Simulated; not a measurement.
# BeTe: which structure is lowest, part 2 of 2

Aim: relax 2 candidate structures of BeTe by the same steps and rank them by energy.

DFT PBE, scalar-relativistic, plane waves, PAW. Earlier steps stand in the parts before.

## Step 7: The relaxation (candidate B)

The input, input.yaml:

```yaml
crystal:
  lattice:
    - [3.9966375506, 0.0, 0.0]
    - [-1.9983187753, 3.4611896486, 0.0]
    - [0.0, 0.0, 6.586771]
  atoms:
    - { symbol: Be, position: [0.66666667, 0.33333333, 0.500433] }
    - { symbol: Be, position: [0.33333333, 0.66666667, 0.000433] }
    - { symbol: Te, position: [0.66666667, 0.33333333, 0.874568] }
    - { symbol: Te, position: [0.33333333, 0.66666667, 0.374568] }
basis:
  ecutwfc: 420
kpoints:
  mp_grid: { grid: [12, 12, 4] }
hamiltonian:
  xc: pbe
scf:
  occupations: { method: gaussian, width: 0.02 }
output:
  forces: true
  stress: true
  eigenvalues: true
relax:
  adjacent_minimum: "off"
  f_tol: 0.01
  max_steps: 80
  cell: { stress_tol: 0.05 }
```

Started as:

```console
dft run input.yaml --threads 1 --pin off --max-ram 2560MiB --backend cpu --events-out ev --progress --plain --runs-dir out
```

Log, cut to the lines that bear on the results:

```text
Warning: RAYON_NUM_THREADS=1 ignored (pool sized by the plan → 1); use --threads N
[...]
Pseudopotentials: kind: paw
Pseudopotential: Be, paw, valence charge 2, recommended cutoff 420 eV (normal), Be.paw
Pseudopotential: Te, paw, valence charge 16, recommended cutoff 420 eV (normal), Te.paw
Functional definition: PBE
[...]
Crystal: 4 atoms, lattice volume = 91.116 Å³
Basis set: ecut = 420 eV, 1763 PW (Γ), exchange–correlation on 54×54×90 points (8 copies of the dense FFT grid, shifted against one another)
Bands: 22, of which v1, the nominal top of the filled ones, is band 18 counted from 1 (17 counted from 0)
Symmetry: 12 space group operations
Space group: P63mc (ITA 186), of the structure as read, at distance tolerance 4.5e-5 Å
k-points: 57 of 576 (time reversal used)
[...]
       -0.000000      -0.003444       0.000000
        0.000000       0.000000       0.006005
  P = ⅓ Tr σ = -0.0003 GPa (-0.003 kbar)
--- Band table (eV; the first three rows and the last of 57) ---
[... band rows left out ...]
[...]
--- Relaxed structure (3 steps of the walk, 3 accepted, 1 SCFs on fresh bases) ---
  F+E_penalty+E_count = -14146.86993000 eV   max|allowed force component| = 5.925e-4 eV/Å   (the final SCF, on the basis selected at the relaxed cell)
  cell:  # Å, volume = 90.8172 Å³
    - [3.9904128923599167, 3.421114980407257e-34, -1.0263344941221772e-33]
    - [-1.9952064461799583, 3.4557989363726267, -1.101689421478149e-19]
    - [-7.517686440202264e-34, -2.0965554243462989e-19, 6.585699267789684]
  atoms:
    - { symbol: Be, position: [0.6666666666666665, 0.3333333333333333, 0.5006667566906203] }
    - { symbol: Be, position: [0.3333333333333333, 0.6666666666666666, 0.0006667566906203517] }
    - { symbol: Te, position: [0.6666666666666665, 0.3333333333333333, 0.8743342433093795] }
    - { symbol: Te, position: [0.3333333333333333, 0.6666666666666666, 0.37433424330937964] }
```

Wall time 34 s (1 thread of Arm Neoverse V2, shared host); peak memory 0.38 GiB.

Relaxation path:

| step | E - E(step 1) (eV/cell) | largest force component (eV/Å) | pressure (GPa) | volume (Å³) |
| --- | --- | --- | --- | --- |
| 1 | 0.0000 | 0.0119 | -0.18 | 91.12 |
| 2 | -0.0001 | 0.0165 | 0.09 | 90.67 |
| 3 | -0.0003 | 0.0006 | 0.00 | 90.82 |
| 4 | -0.0002 | 0.0006 | 0.00 | 90.82 |

Step 1 is the start. Step 4 repeats the geometry before it on a plane-wave basis chosen anew for that cell, so its energy need not be comparable with the rows above.

|  | before | after | change |
| --- | --- | --- | --- |
| a (Å) | 3.997 | 3.990 | -0.2 % |
| b (Å) | 3.997 | 3.990 | -0.2 % |
| c (Å) | 6.587 | 6.586 | 0.0 % |
| volume (Å³/atom) | 22.78 | 22.70 | -0.3 % |
| shortest distance (Å) | 2.452 | 2.449 | -0.1 % |
| space group (0.01 Å) | P6_3mc | P6_3mc | same |

Forces and stress were held to the start's 12 operations: a distortion of lower symmetry was not tested.

## Step 8: Changing settings: ecutwfc 600 eV, mp_grid.grid [8, 8, 3], dispersion d3bjatm

The input, input.yaml:

```yaml
crystal:
  lattice:
    - [3.9904128924, 0.0, 0.0]
    - [-1.9952064462, 3.4557989364, 0.0]
    - [0.0, 0.0, 6.5856992678]
  atoms:
    - { symbol: Be, position: [0.6666666667, 0.3333333333, 0.5006667567] }
    - { symbol: Be, position: [0.3333333333, 0.6666666667, 0.0006667567] }
    - { symbol: Te, position: [0.6666666667, 0.3333333333, 0.8743342433] }
    - { symbol: Te, position: [0.3333333333, 0.6666666667, 0.3743342433] }
basis:
  ecutwfc: "600 eV"
kpoints:
  mp_grid: { grid: [8, 8, 3] }
hamiltonian:
  xc: pbe
  dispersion: d3bjatm
scf:
  occupations: { method: gaussian, width: 0.02 }
output:
  forces: true
  eigenvalues: true
  stress: true
```

Started as:

```console
dft run input.yaml --threads 1 --pin off --max-ram 2560MiB --backend cpu --events-out ev --progress --plain --runs-dir out
```

Log, cut to the lines that bear on the results:

```text
Warning: RAYON_NUM_THREADS=1 ignored (pool sized by the plan → 1); use --threads N
[...]
Pseudopotentials: kind: paw
Pseudopotential: Be, paw, valence charge 2, recommended cutoff 420 eV (normal), Be.paw
Pseudopotential: Te, paw, valence charge 16, recommended cutoff 420 eV (normal), Te.paw
Functional definition: PBE
[...]
Crystal: 4 atoms, lattice volume = 90.817 Å³
Basis set: ecut = 600 eV, 3021 PW (Γ), exchange–correlation on 64×64×108 points (8 copies of the dense FFT grid, shifted against one another)
Bands: 22, of which v1, the nominal top of the filled ones, is band 18 counted from 1 (17 counted from 0)
Symmetry: 12 space group operations
Space group: P63mc (ITA 186), of the structure as read, at distance tolerance 4.5e-5 Å
k-points: 20 of 192 (time reversal used)
[...]
SCF iter   1: F=—  HF=-14148.127757 eV  |F-HF|=—  |Δ(HF+E_count)|=         —  Δρ=6.35e-4  dr2=3.87e-4  ethr=1.77e-3  ⟨swp⟩=8.3  Hψ=2406  notcnv=0
[...]
SCF iter   7: F=-14148.127513 eV  HF=-14148.127513 eV  |F-HF|=1.56e-8  |Δ(HF+E_count)|=   2.27e-8  Δρ=4.17e-6  dr2=2.40e-8  ethr=2.78e-10  ⟨swp⟩=5.5  Hψ=1624  notcnv=0
[...]
SCF converged after 7 iterations
Free energy (F): -14148.127513 eV
[...]
E sigma→0 (E₀):  -14148.127513 eV
Fermi energy:    8.407393 eV
[...]
--- Forces (eV/Å), atoms counted from 1 ---
  atom   1  Be    -0.00000000     0.00000000     0.00379342
  atom   2  Be     0.00000000    -0.00000000     0.00379342
  atom   3  Te    -0.00000000    -0.00000000    -0.00381153
  atom   4  Te     0.00000000     0.00000000    -0.00381153
[...]
--- Stress (GPa, compression-positive) ---
       -2.256374      -0.000000       0.000000
        0.000000      -2.256374      -0.000000
        0.000000       0.000000      -2.205856
  P = ⅓ Tr σ = -2.2395 GPa (-22.395 kbar)
--- Band table (eV; the first three rows and the last of 20) ---
[... band rows left out ...]
[...]
```

Run time: 5 s. Hardware: 1 thread of Arm Neoverse V2, shared host; peak memory 0.34 GiB.

| run | ending | energy change | pressure (GPa) | gap (eV) | force (eV/Å) | cycles | time |
| --- | --- | --- | --- | --- | --- | --- | --- |
| step 7 | converged | 0 | 0.0 | 2.24 | 0.00 | - | 34 s |
| variant | converged | -314.4 meV/atom (offset of the dispersion model) | -2.2 | 2.24 | 0.00 | 7 | 5 s |

Changing the cutoff, k-point mesh and dispersion term moves the energy by -314.4 meV/atom, and the pressure goes from 0.0 to -2.2 GPa. 

## Step 9: What came out

What follows sums up all 2 parts.

Formation energies count from the elements, computed with the same settings in runs not shown here.

| candidate | start | space group at the end | atoms | volume (Å³/atom) | energy above the lowest (meV/atom) | gap on the mesh (eV) | formation energy (eV/atom) |
| --- | --- | --- | --- | --- | --- | --- | --- |
| A | structure listed in a database for this formula (F-43m, No. 216) | F-43m | 2 | 22.70 | 0.0 | 2.03 | -0.361 |
| B | structure listed in a database for this formula (P6_3mc, No. 186) | P6_3mc | 4 | 22.70 | 4.9 | 2.24 | -0.356 |

**Reading.** A (F-43m) is lowest, 5 meV/atom under B. Other structures, not tried here, may lie lower. With -0.36 eV/atom the lowest lies under the elements, which doesn't yet make it stable against other compounds of them. These runs have no spin-orbit coupling; with Te it would split and shift bands.

The gaps are Kohn-Sham values of a semilocal functional, not quasiparticle or optical gaps. Such gaps usually fall short of the measured ones; spin-orbit coupling, left out here, narrows gaps with Te, so the two errors partly cancel.
